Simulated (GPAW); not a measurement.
Crystal: Si.

```
CELL_PARAMETERS angstrom
-0.38151 1.90030 1.97204
1.69610 0.02694 1.56359
1.96856 1.76430 -0.24552
ATOMIC_POSITIONS crystal
Si 0.00000 0.00000 0.00000
```

This isn't the form of Si at room conditions, which is diamond.

The cell isn't the ideal one: cell sheared at random, sigma 0.1, atoms nudged by 0.01 Å.

- Program: GPAW 26.7.0
- Task: relaxation of cell and atoms
- Functional: PBE
- Dispersion: D3
- Potentials or basis: GPAW PAW data sets (gpaw-data 1.2.1)
- Cutoff: 600 eV
- Basis: pw
- k mesh: 10 × 14 × 11
- Occupations: fermi-dirac, width 0.05 eV
- Spin: no spin polarisation

At the start: pressure 13.4 GPa; volume 13.49 Å³/atom.

**Question.** Where does the relaxation end?

**Answer.** Over 38 steps the energy falls by 338.5 meV/atom and the volume is 14.90 Å³/atom (+10.4 %); space group Cmmm (No. 65, to 0.05 Å).

Step by step:
| step | energy change (eV) | largest force (eV/Å) | pressure (GPa) | volume (Å³) |
| --- | --- | --- | --- | --- |
| 1 | 0.0000 | 0.0000 | 13.35 | 13.49 |
| 2 | -0.1027 | 0.0000 | 4.50 | 14.16 |
| 3 | -0.1405 | 0.0000 | -0.76 | 14.66 |
| 4 | -0.1505 | 0.0000 | -1.97 | 14.76 |
| 5 | -0.1693 | 0.0000 | -2.64 | 14.74 |
| 6 | -0.1722 | 0.0000 | -1.86 | 14.57 |
| 7 | -0.1752 | 0.0000 | -0.25 | 14.32 |
| 8 | -0.1763 | 0.0000 | 0.75 | 14.17 |
| 9 | -0.1773 | 0.0000 | 1.03 | 14.13 |
| 10 | -0.1801 | 0.0000 | 0.85 | 14.15 |
| 11 | -0.1656 | 0.0000 | 1.15 | 14.20 |
| 12 | -0.1678 | 0.0000 | 0.46 | 14.30 |
| 13 | -0.1707 | 0.0000 | -0.44 | 14.49 |
| 14 | -0.1782 | 0.0000 | -0.42 | 14.70 |
| 15 | -0.2034 | 0.0000 | 0.89 | 14.75 |
| 16 | 0.2109 | 0.0000 | 17.12 | 14.62 |
| 17 | -0.2907 | 0.0000 | -2.03 | 15.29 |
| 18 | -0.3038 | 0.0000 | -2.16 | 15.32 |
| 19 | -0.3133 | 0.0000 | -0.80 | 15.10 |
| 20 | -0.3242 | 0.0000 | 1.42 | 14.77 |
| 21 | -0.3293 | 0.0000 | 1.64 | 14.71 |
| 22 | -0.3325 | 0.0000 | 0.91 | 14.78 |
| 23 | -0.3360 | 0.0000 | 0.31 | 14.86 |
| 24 | -0.3369 | 0.0000 | -0.20 | 14.92 |
| 25 | -0.3375 | 0.0000 | -0.49 | 14.95 |
| 26 | -0.3377 | 0.0000 | -0.33 | 14.93 |
| 27 | -0.3380 | 0.0000 | 0.23 | 14.86 |
| 28 | -0.3380 | 0.0000 | 0.22 | 14.86 |
| 29 | -0.3380 | 0.0000 | 0.11 | 14.87 |
| 30 | -0.3381 | 0.0000 | 0.07 | 14.88 |
| 31 | -0.3381 | 0.0000 | 0.03 | 14.88 |
| 32 | -0.3381 | 0.0000 | 0.02 | 14.89 |
| 33 | -0.3382 | 0.0000 | 0.00 | 14.89 |
| 34 | -0.3344 | 0.0000 | -0.07 | 14.92 |
| 35 | -0.3383 | 0.0000 | -0.02 | 14.90 |
| 36 | -0.3383 | 0.0000 | -0.02 | 14.90 |
| 37 | -0.3385 | 0.0000 | 0.00 | 14.90 |
| 38 | -0.3385 | 0.0000 | 0.00 | 14.90 |

Final structure:
```
Si
1.0
    -0.17232    2.04100    2.99638
     1.48006    0.37340    2.16899
     1.83078    1.81630   -0.03421
Si
1
Direct
  0.00000 0.00000 0.00000
```

Caveat: the real-space grid changes only in steps as the cell moves; pairwise dispersion overbinds metals, which lowers pressure and volume.

The PBE+D3 cell relaxation behind this took 29 min of wall time on one thread of Arm Neoverse V1. The host was shared, so the time is rough.
